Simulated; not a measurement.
# CaMgAsO4F (Tilasite): field gradients as cell or settings change

Aim: follow the field gradients at the nuclei of CaMgAsO4F (Tilasite) through further changes. The cell is a structure deposited in the COD. Its positions were relaxed in an earlier run. Planned: a check of grid; z stretched by +1 %, ions relaxed; atom 3 (Mg) moved by 0.05 Å; atom 3 (Mg) moved by 0.10 Å.

Program: an electronic-structure code. Level of theory: DFT, r2SCAN, plane-wave PAW, default files, scalar-relativistic, as far as a step names no other. These are calculated values, not measurements.

3 further runs of the same task are left out: 3 that didn't finish.

## Step 1: Starting point

Symmetry: C2/c, No. 15, monoclinic system. The conventional cell has a = 6.688 Å, b = 8.944 Å, c = 7.045 Å, α = 90.00°, β = 113.15°, γ = 90.00°. Ca (site symmetry 2) is surrounded by 1 F at 2.24 Å and 4 O at 2.41 to 2.45 Å. Mg (site symmetry -1) has 2 F at 1.91 Å and 4 O at 2.08 to 2.12 Å as nearest neighbours. As (site symmetry 2) is surrounded by 4 O at 1.69 Å. O (site symmetry 1) is surrounded by 1 As at 1.69 Å and 1 Mg at 2.08 Å and 1 Ca at 2.45 Å. O (site symmetry 1) has 1 As at 1.69 Å and 1 Mg at 2.12 Å and 1 Ca at 2.41 Å as nearest neighbours. Around F (site symmetry 2) lie 2 Mg at 1.91 Å and 1 Ca at 2.24 Å.

Coordinates:

```xyz
16
Lattice="3.3440 -4.4720 0.0000 3.3440 4.4720 0.0000 -2.7699 0.0000 6.4772" Properties=species:S:1:pos:R:3 pbc="T T T"
Ca    1.2877    1.4977    4.8641
Ca    2.6727   -1.4977    1.6256
Mg    1.9802   -4.4720    3.2449
Mg    3.3651    4.4720    0.0063
As    1.2877   -1.5991    4.8642
As    2.6727    1.5991    1.6256
O     2.0016   -0.5574    5.9879
O     3.3866    0.5574    2.7493
O     1.5523    2.5502    2.4668
O     0.1673   -2.5502    5.7054
O     2.4081   -2.5502    4.0230
O     3.7930    2.5502    0.7845
O     0.5736   -0.5575    3.7405
O     1.9586    0.5575    0.5019
F     1.2877    3.7385    4.8642
F     2.6726   -3.7385    1.6256
```

The earlier run gave: gap on the mesh 5.13 eV, largest force 0.005 eV/Å, pressure 0.2 GPa.

The printed gradients, by site:

| site | atoms | first shell | V_zz (10²¹ V/m²) | η | C_Q (MHz) |
| --- | --- | --- | --- | --- | --- |
| Ca | 1, 2 | 1 F at 2.24 Å, 6 O at 2.41–2.63 Å | 4.81 | 0.25 | -4.75 (⁴³Ca) |
| Mg | 3, 4 | 2 F at 1.91 Å, 4 O at 2.08–2.12 Å | -1.38 | 0.52 | -6.66 (²⁵Mg) |
| As | 5, 6 | 4 O at 1.69 Å | 1.38 | 0.88 | 10.4 (⁷⁵As) |
| O7 | 7, 8, 13, 14 | 1 As at 1.69 Å, 1 Mg at 2.08 Å, angle 136°; also 2 Ca at 2.45–3.12 Å | 12.20 | 0.02 | -7.55 (¹⁷O) |
| O9 | 9, 10, 11, 12 | 1 As at 1.69 Å, 1 Mg at 2.12 Å; also 2 Ca at 2.41–2.63 Å | 12.39 | 0.04 | -7.67 (¹⁷O) |
| F | 15, 16 | 2 Mg at 1.91 Å, 1 Ca at 2.24 Å | -3.56 | 0.57 | – |

C_Q = eQV_zz/h, which is 24.18 MHz for Q = 1 b and V_zz = 10²¹ V/m²; η = (V_xx − V_yy)/V_zz. Nuclear quadrupole moments: year-2017 set (Pyykkö). A dash under C_Q marks elements without a common quadrupolar isotope.

## Step 2: Trying other settings (kpoints.mp_grid.grid = [3, 3, 3])

input.yaml reads:

```yaml
crystal:
  lattice:
    - [3.344, -4.472, 0.0]
    - [3.344, 4.472, 0.0]
    - [-2.7699264348, 0.0, 6.4771598357]
  atoms:
    - { symbol: Ca, position: [0.3361094009, 0.6710231308, 0.7509669013] }
    - { symbol: Ca, position: [0.6710231308, 0.3361094009, 0.2509669013] }
    - { symbol: Mg, position: [1.0035650941, 0.0035607631, 0.5009739929] }
    - { symbol: Mg, position: [0.0035607631, 1.0035650941, 0.0009739929] }
    - { symbol: As, position: [0.6823536025, 0.3247774816, 0.7509770521] }
    - { symbol: As, position: [0.3247774816, 0.6823536025, 0.2509770521] }
    - { symbol: O, position: [0.7444910242, 0.6198455466, 0.9244650769] }
    - { symbol: O, position: [0.6198455466, 0.7444910242, 0.4244650769] }
    - { symbol: O, position: [0.1047087641, 0.67496005, 0.380845924] }
    - { symbol: O, position: [0.67496005, 0.1047087641, 0.880845924] }
    - { symbol: O, position: [0.9024248271, 0.3321719835, 0.6211105577] }
    - { symbol: O, position: [0.3321719835, 0.9024248271, 0.1211105577] }
    - { symbol: O, position: [0.3872794387, 0.2626127678, 0.577487235] }
    - { symbol: O, position: [0.2626127678, 0.3872794387, 0.077487235] }
    - { symbol: F, position: [0.0855699344, 0.9215461908, 0.7509732601] }
    - { symbol: F, position: [0.9215461908, 0.0855699344, 0.2509732601] }
kpoints:
  mp_grid: { grid: [3, 3, 3] }
scf:
  occupations: { method: fermi_dirac, width: 0.02 }
hamiltonian:
  xc: r2scan
  pseudopotentials: { kind: paw }
output:
  forces: true
  stress: true
  populations: true
  efg:
    quadrupole_moments_barn: { Ca: -0.0408, Mg: 0.1994, As: 0.311, O: -0.02558 }
    contact_densities: true
```

On the command line:

```sh
$ dft run input.yaml --threads 4 --pin off --max-ram 8192MiB --backend cpu --events-out ev --progress --plain --runs-dir out
```

Standard output:

```text
Warning: at least one further symmetry operation maps every atom of the structure, as the run holds it, onto an atom to within 2.13e-5 (fractional), and is not used: no operation is sought that the atoms, as the run holds them, miss by more than 2.00e-5, twice crystal.symmetry.tolerance (1.0e-5). The run uses 2 unitary operations. The run imposes no operation that its atoms and lattice do not hold. Figures that only the operations left out would make equal are not made equal, and some can differ by far more than the structure misses those operations by: interpolated phonon frequencies and what the tetrahedron methods give by atom among them (crystal.symmetry.tolerance lists what is known). If the more symmetric structure is meant (of a frozen-density pass: in the run whose state it reads), write the positions to more decimals or symmetrise them. If the atoms are displaced on purpose, the operation is rightly left out
Warning: RAYON_NUM_THREADS=4 ignored (pool sized by the plan → 4); use --threads N
Engine: dft, aarch64-unknown-linux-gnu
Pseudopotentials: kind: paw
Pseudopotential: Ca, paw, valence charge 10, recommended cutoff 500 eV (meta_gga), Ca.paw
Pseudopotential: Mg, paw, valence charge 10, recommended cutoff 500 eV (meta_gga), Mg.paw
Pseudopotential: As, paw, valence charge 15, recommended cutoff 500 eV (meta_gga), As.paw
Pseudopotential: O, paw, valence charge 6, recommended cutoff 500 eV (meta_gga), O.paw
Pseudopotential: F, paw, valence charge 7, recommended cutoff 500 eV (meta_gga), F.paw
Functional definition: r2SCAN
  parameter k0 = 0.174
  parameter k1 = 0.065
  parameter a1 = 4.9479
  exchange = r2scan_x(k0 = k0, k1 = k1, a1 = a1)
  correlation = r2scan_c
Crystal: 16 atoms, lattice volume = 193.724 Å³
Basis set: ecut = 500 eV, 4925 PW (Γ), exchange–correlation on 180×180×216 points (64 copies of the dense FFT grid, shifted against one another)
Bands: 82, of which v1, the nominal top of the filled ones, is band 66 counted from 1 (65 counted from 0)
Symmetry: 2 space group operations
Space group: Cc (ITA 9), of the structure as read, at distance tolerance 5.8e-5 Å
k-points: 10 of 27 (time reversal used)
Non-local potential: Ca, projectors of the file, l = 0: 3, l = 1: 2, l = 2: 2
Non-local potential: Mg, projectors of the file, l = 0: 3, l = 1: 2, l = 2: 1
Non-local potential: As, projectors of the file, l = 0: 2, l = 1: 2, l = 2: 3, l = 3: 1
Non-local potential: O, projectors of the file, l = 0: 2, l = 1: 2, l = 2: 1
Non-local potential: F, projectors of the file, l = 0: 2, l = 1: 2, l = 2: 1
PAW form: soft (Blöchl's): semilocal exchange-correlation on the pseudo side does not see the compensation charge
PAW frozen core: Ca, regenerated for the run's functional (the file was generated under x = pbe(κ = 0.804, μ = 0.2195149727645171), c = pbe(β = 0.06672455060314922))
PAW frozen core: Mg, regenerated for the run's functional (the file was generated under x = pbe(κ = 0.804, μ = 0.2195149727645171), c = pbe(β = 0.06672455060314922))
PAW frozen core: As, regenerated for the run's functional (the file was generated under x = pbe(κ = 0.804, μ = 0.2195149727645171), c = pbe(β = 0.06672455060314922))
PAW frozen core: O, regenerated for the run's functional (the file was generated under x = pbe(κ = 0.804, μ = 0.2195149727645171), c = pbe(β = 0.06672455060314922))
PAW frozen core: F, regenerated for the run's functional (the file was generated under x = pbe(κ = 0.804, μ = 0.2195149727645171), c = pbe(β = 0.06672455060314922))
PAW one-centre angular grid: Ca, 302 points (default); XC on 160 Gauss nodes
PAW one-centre angular grid: Mg, 302 points (default); XC on 224 Gauss nodes
PAW one-centre angular grid: As, 590 points (default); XC on 160 Gauss nodes
PAW one-centre angular grid: O, 302 points (default); XC on 160 Gauss nodes
PAW one-centre angular grid: F, 302 points (default); XC on 160 Gauss nodes
Initial density: superposition of atomic densities (neutral atoms: chi_scale 0, normalization atom), corrected by the library's trained network
Initial wavefunctions: pseudopotential atomic-orbital guess
Functional: x = r2scan, c = r2scan; τ floored in thin density (d = 2e-4 eV/Å³)
SCF iter   1: F=—  HF=-23410.290569 eV  |F-HF|=—  |Δ(HF+E_count)|=         —  Δρ=8.12e-3  dr2=1.01e-1  dr2_τ=7.22e-1  ethr=1.77e-3  ⟨swp⟩=7.8  Hψ=3926  notcnv=0  defer=27
preconditioner: auto → Resta (q_TF=auto, 2.559 Å⁻¹)  ε∞=3.2  [insulator: Δε(μ)=5.156 eV  Ē_g=17.247 eV  σ=0.020 eV  W_gap=1.00  n_scr=52 (ndim 8)  ℏωp=25.6 eV  f_vac=0.038  D(μ)=0.00/eV (n_scr^D=0)  ε∞_Penn≈3.2]
SCF iter   2: F=—  HF=-23410.604505 eV  |F-HF|=—  |Δ(HF+E_count)|=   3.14e-1  Δρ=4.40e-3  dr2=2.27e-2  dr2_τ=1.93e-3  ethr=7.66e-5  ⟨swp⟩=3.0  Hψ=1734  notcnv=0  defer=87
SCF iter   3: F=—  HF=-23410.601058 eV  |F-HF|=—  |Δ(HF+E_count)|=   3.45e-3  Δρ=1.04e-3  dr2=1.38e-3  dr2_τ=1.60e-4  ethr=1.72e-5  ⟨swp⟩=3.0  Hψ=1275  notcnv=0  defer=87
SCF iter   4: F=—  HF=-23410.601066 eV  |F-HF|=—  |Δ(HF+E_count)|=   8.43e-6  Δρ=3.27e-4  dr2=1.33e-4  dr2_τ=1.86e-5  ethr=1.05e-6  ⟨swp⟩=2.0  Hψ=1266  notcnv=0  defer=87
SCF iter   5: F=—  HF=-23410.601067 eV  |F-HF|=—  |Δ(HF+E_count)|=   1.38e-6  Δρ=1.11e-4  dr2=1.85e-5  dr2_τ=3.42e-6  ethr=1.01e-7  ⟨swp⟩=2.0  Hψ=1293  notcnv=0  defer=87
SCF iter   6: F=—  HF=-23410.601044 eV  |F-HF|=—  |Δ(HF+E_count)|=   2.38e-5  Δρ=2.69e-5  dr2=1.31e-6  dr2_τ=1.53e-7  ethr=1.40e-8  ⟨swp⟩=2.0  Hψ=1248  notcnv=0  defer=87
SCF iter   7: F=—  HF=-23410.601044 eV  |F-HF|=—  |Δ(HF+E_count)|=   4.14e-7  Δρ=1.28e-5  dr2=2.82e-7  dr2_τ=2.34e-8  ethr=9.90e-10  ⟨swp⟩=2.0  Hψ=1313  notcnv=0  defer=87
SCF iter   8: F=-23410.601044 eV  HF=-23410.601044 eV  |F-HF|=1.54e-9  |Δ(HF+E_count)|=   4.02e-8  Δρ=2.97e-6  dr2=1.60e-8  dr2_τ=1.76e-9  ethr=7.58e-11  ⟨swp⟩=11.1  Hψ=3865  notcnv=0
SCF 1 converged in 8 iterations: F = -23410.601044 eV  dr2 = 1.60e-8
SCF converged after 8 iterations
Free energy (F): -23410.601044 eV
Harris-Foulkes:  -23410.601044 eV  (|F-HF|=1.54e-9)
Internal energy: -23410.601044 eV  (E = F + TS)
E sigma→0 (E₀):  -23410.601044 eV
Fermi energy:    7.929188 eV
--- Per-component energies (eV) ---
  E_band       = -1693.214016
  E_kinetic    = 2754.360147
  E_local      = -12349.813068  (includes V_loc(G=0)·N_el)
  E_nonlocal   = -483.874799
  E_hartree    = 5113.440558
  E_xc         = -1226.299078
  E_vxc        = -1723.203833  (∫ρ·V_xc dr)
  E_paw        = -7718.110547  (= ΣΔE_a)
  E_vpaw       = -229.078921  (= ΣTr[D̂ρ^β])
  E_aug_tail   = 0.010330  (compensation charges beyond the density's cutoff)
  E_vtau       = 111.500600  (kinetic-family band-sum trace: ∫τ·v_τ [+ j·A + Jᵃ·Aᵃ] dr)
  E_ewald      = -9496.587715
  E_core_change = -3.726873  (= ΣΔE_core)
  E_smearing   = -0.000000  (= −TS)
  E_closure    = -0.000000  (closes the sum)
  Σ components = -23410.601044   (vs F -23410.601044, Δ=0.00e0)
--- Forces (eV/Å), atoms counted from 1 ---
  atom   1  Ca    -0.00014937     0.00115713    -0.00000141
  atom   2  Ca    -0.00014937    -0.00115713    -0.00000141
  atom   3  Mg    -0.00006901     0.00016785     0.00006601
  atom   4  Mg    -0.00006901    -0.00016785     0.00006601
  atom   5  As    -0.00008761     0.00470689    -0.00020834
  atom   6  As    -0.00008761    -0.00470689    -0.00020834
  atom   7  O      0.00050032    -0.00063875    -0.00008966
  atom   8  O      0.00050032     0.00063875    -0.00008966
  atom   9  O     -0.00052538    -0.00124395     0.00037190
  atom  10  O     -0.00052538     0.00124395     0.00037190
  atom  11  O      0.00039558     0.00127368    -0.00039163
  atom  12  O      0.00039558    -0.00127368    -0.00039163
  atom  13  O     -0.00004197    -0.00031539     0.00010206
  atom  14  O     -0.00004197     0.00031539     0.00010206
  atom  15  F     -0.00001760    -0.00066255     0.00015012
  atom  16  F     -0.00001760     0.00066255     0.00015012
  max |Σ_I F_I| component: 9.92e-6 eV/Å
--- Stress (GPa, compression-positive) ---
        0.167137       0.000000      -0.287994
        0.000000       0.152715      -0.000000
       -0.287988      -0.000000       0.252533
  P = ⅓ Tr σ = 0.1908 GPa (1.908 kbar)
--- PAW observables at the nuclei: V_zz in 10²¹ V/m², potentials from the cell's mean, atoms counted from 1 ---
  atom   1  Ca V_zz =    +4.810489   η = 0.2481   by run symmetry: allowed   C_q = -4.7457 MHz
            electrostatic potential = -2214.184007 V   contact ρ = 41202.957931 e/Å³
  atom   2  Ca V_zz =    +4.810489   η = 0.2481   by run symmetry: allowed   C_q = -4.7457 MHz
            electrostatic potential = -2214.184007 V   contact ρ = 41202.957931 e/Å³
  atom   3  Mg V_zz =    -1.380433   η = 0.5188   by run symmetry: allowed   C_q = -6.6557 MHz
            electrostatic potential = -1104.199162 V   contact ρ = 7781.351870 e/Å³
  atom   4  Mg V_zz =    -1.380433   η = 0.5188   by run symmetry: allowed   C_q = -6.6557 MHz
            electrostatic potential = -1104.199162 V   contact ρ = 7781.351870 e/Å³
  atom   5  As V_zz =    +1.380434   η = 0.8865   by run symmetry: allowed   C_q = +10.3808 MHz
            electrostatic potential = -4511.624751 V   contact ρ = 235247.943551 e/Å³
  atom   6  As V_zz =    +1.380434   η = 0.8865   by run symmetry: allowed   C_q = +10.3808 MHz
            electrostatic potential = -4511.624751 V   contact ρ = 235247.943551 e/Å³
  atom   7  O  V_zz =   +12.202174   η = 0.0234   by run symmetry: allowed   C_q = -7.5473 MHz
            electrostatic potential = -622.302482 V   contact ρ = 2152.321512 e/Å³
  atom   8  O  V_zz =   +12.202174   η = 0.0234   by run symmetry: allowed   C_q = -7.5473 MHz
            electrostatic potential = -622.302482 V   contact ρ = 2152.321512 e/Å³
  atom   9  O  V_zz =   +12.392667   η = 0.0388   by run symmetry: allowed   C_q = -7.6651 MHz
            electrostatic potential = -622.056267 V   contact ρ = 2152.141077 e/Å³
  atom  10  O  V_zz =   +12.392667   η = 0.0388   by run symmetry: allowed   C_q = -7.6651 MHz
            electrostatic potential = -622.056267 V   contact ρ = 2152.141077 e/Å³
  atom  11  O  V_zz =   +12.393305   η = 0.0388   by run symmetry: allowed   C_q = -7.6655 MHz
            electrostatic potential = -622.056264 V   contact ρ = 2152.141309 e/Å³
  atom  12  O  V_zz =   +12.393305   η = 0.0388   by run symmetry: allowed   C_q = -7.6655 MHz
            electrostatic potential = -622.056264 V   contact ρ = 2152.141309 e/Å³
  atom  13  O  V_zz =   +12.202164   η = 0.0234   by run symmetry: allowed   C_q = -7.5473 MHz
            electrostatic potential = -622.302677 V   contact ρ = 2152.321223 e/Å³
  atom  14  O  V_zz =   +12.202164   η = 0.0234   by run symmetry: allowed   C_q = -7.5473 MHz
            electrostatic potential = -622.302677 V   contact ρ = 2152.321223 e/Å³
  atom  15  F  V_zz =    -3.558059   η = 0.5698   by run symmetry: allowed
            electrostatic potential = -738.990161 V   contact ρ = 3118.682509 e/Å³
  atom  16  F  V_zz =    -3.558059   η = 0.5698   by run symmetry: allowed
            electrostatic potential = -738.990161 V   contact ρ = 3118.682509 e/Å³
--- Band table (eV; the first three rows and the last of 10) ---
  k-point 0: bands = ["-68.9402", "-68.9398", "-34.0784", "-34.0707", "-34.0704", "-34.0557", "-34.0485", "-34.0483", "-33.5208", "-33.5155", "-30.4410", "-30.4409", "-30.4348", "-30.4342", "-30.4274", "-30.4274", "-30.3221", "-30.3219", "-30.3073", "-30.3071", "-17.4539", "-17.3302", "-14.5832", "-14.3914", "-14.0221", "-13.9266", "-13.7549", "-13.6752", "-13.6696", "-13.4876", "-12.0958", "-11.9993", "-11.9919", "-11.9135", "-11.8888", "-11.8333", "-2.5992", "-2.3677", "0.1475", "0.6643", "0.7239", "1.1581", "1.6243", "1.6396", "1.8636", "1.9319", "2.0600", "2.4345", "2.5071", "2.8821", "3.0645", "3.6424", "3.7139", "3.7973", "3.8730", "4.0069", "4.1403", "4.5037", "4.7950", "4.8018", "4.8213", "4.8353", "4.9394", "5.2465", "5.2634", "5.3639", "10.4916", "12.0590", "12.8160", "13.6261", "13.6973", "13.7907", "14.0515", "14.1288", "14.6742", "14.7647", "14.9076", "15.0341", "15.2340", "15.3485", "15.5274", "15.5969"]
  k-point 1: bands = ["-68.9401", "-68.9399", "-34.0729", "-34.0705", "-34.0705", "-34.0613", "-34.0484", "-34.0484", "-33.5194", "-33.5168", "-30.4410", "-30.4409", "-30.4346", "-30.4343", "-30.4274", "-30.4274", "-30.3221", "-30.3220", "-30.3072", "-30.3072", "-17.4227", "-17.3608", "-14.5933", "-14.5116", "-13.9393", "-13.8854", "-13.7604", "-13.7462", "-13.5325", "-13.4720", "-12.0994", "-12.0527", "-11.9783", "-11.9240", "-11.8922", "-11.8500", "-2.6023", "-2.4941", "0.4215", "0.6930", "1.0044", "1.1740", "1.4861", "1.5496", "1.6341", "1.7696", "2.1387", "2.4590", "2.6486", "2.8012", "3.3253", "3.6513", "3.7002", "3.8791", "3.9308", "4.0206", "4.0631", "4.3101", "4.6313", "4.7009", "4.8142", "4.8238", "5.0195", "5.1984", "5.2271", "5.2970", "11.1336", "11.9306", "13.0044", "13.4188", "13.6152", "13.7526", "14.0232", "14.2250", "14.2904", "14.6524", "15.0946", "15.1115", "15.3100", "15.4101", "15.5229", "15.5442"]
  k-point 2: bands = ["-68.9402", "-68.9398", "-34.0784", "-34.0708", "-34.0705", "-34.0557", "-34.0484", "-34.0483", "-33.5193", "-33.5168", "-30.4410", "-30.4409", "-30.4346", "-30.4343", "-30.4274", "-30.4273", "-30.3220", "-30.3220", "-30.3072", "-30.3072", "-17.4554", "-17.3322", "-14.6141", "-14.5414", "-13.9024", "-13.8520", "-13.7844", "-13.7595", "-13.4627", "-13.3759", "-12.2019", "-12.1488", "-12.0210", "-11.9297", "-11.8747", "-11.8276", "-2.3628", "-2.2615", "0.3346", "0.7261", "0.9974", "1.1186", "1.2675", "1.5464", "1.8299", "1.9757", "2.0348", "2.3812", "2.5274", "2.6661", "3.2395", "3.6876", "3.7500", "3.8653", "3.9048", "3.9385", "4.0939", "4.2769", "4.4606", "4.7179", "4.8001", "4.9241", "4.9286", "5.0193", "5.1908", "5.2486", "11.4370", "12.2870", "13.0932", "13.5170", "13.5758", "13.8212", "13.8788", "14.1615", "14.5420", "14.5789", "14.8611", "14.9103", "15.0666", "15.4273", "15.6887", "15.7114"]
  k-point 9: bands = ["-68.9401", "-68.9399", "-34.0728", "-34.0707", "-34.0706", "-34.0613", "-34.0484", "-34.0484", "-33.5189", "-33.5171", "-30.4411", "-30.4409", "-30.4346", "-30.4343", "-30.4274", "-30.4273", "-30.3220", "-30.3219", "-30.3072", "-30.3072", "-17.4275", "-17.3658", "-14.5819", "-14.5126", "-13.9310", "-13.8909", "-13.7498", "-13.7251", "-13.4672", "-13.4152", "-12.1750", "-12.1522", "-12.0621", "-12.0409", "-11.8393", "-11.7890", "-2.2204", "-2.1369", "0.5717", "0.8487", "0.9437", "1.0447", "1.3461", "1.4223", "1.7101", "1.8863", "2.0898", "2.2534", "2.5990", "2.8125", "3.3460", "3.5331", "3.7194", "3.7913", "3.8806", "3.9529", "4.1929", "4.3314", "4.4475", "4.5207", "4.6172", "4.7452", "4.8473", "5.0002", "5.0400", "5.1664", "11.9729", "12.4039", "13.1984", "13.3768", "13.4687", "13.5896", "14.1234", "14.2472", "14.2902", "14.4475", "14.9331", "15.1777", "15.3958", "15.5204", "15.8266", "15.8869"]
--- Löwdin populations: 16 sites ---
  site symbol       q [e]
     0     Ca      8.2687
     1     Ca      8.2687
     2     Mg      8.3619
     3     Mg      8.3619
     4     As     13.0650
     5     As     13.0650
     6      O      6.9939
     7      O      6.9939
     8      O      6.9947
     9      O      6.9947
    10      O      6.9947
    11      O      6.9947
    12      O      6.9939
    13      O      6.9939
    14      F      7.7907
    15      F      7.7907
  spilling = 0.008131 (of n_electrons = 132.000000)
```

Wall time 16 s (4 threads of Arm Neoverse V1, shared host); peak memory 1.1 GiB.

State: gap on the mesh 5.13 eV, largest force 0.005 eV/Å, pressure 0.2 GPa.

What changed since step 1 (V_zz in 10²¹ V/m²):

```tsv
site	atoms	V_zz, r2SCAN relaxed	V_zz, new settings	η, r2SCAN relaxed	η, new settings
Ca	1, 2	4.81	4.81	0.25	0.25
Mg	3, 4	-1.38	-1.38	0.52	0.52
As	5, 6	1.38	1.38	0.88	0.89
O7	7, 8, 13, …	12.20	12.20	0.02	0.02
O9	9, 10, 11, …	12.39	12.39	0.04	0.04
F	15, 16	-3.56	-3.56	0.57	0.57
```

The sizes of the gradients above 0.15 moved by 0.0 % in the median, 0.3 % at the site that moves most (small gradients counted from 0.15; As, 1.384 to 1.380). The free energy moved by +0.1 meV/atom. These settings are under the usual standard, though here the error is small.

[end of part 1 of 4]
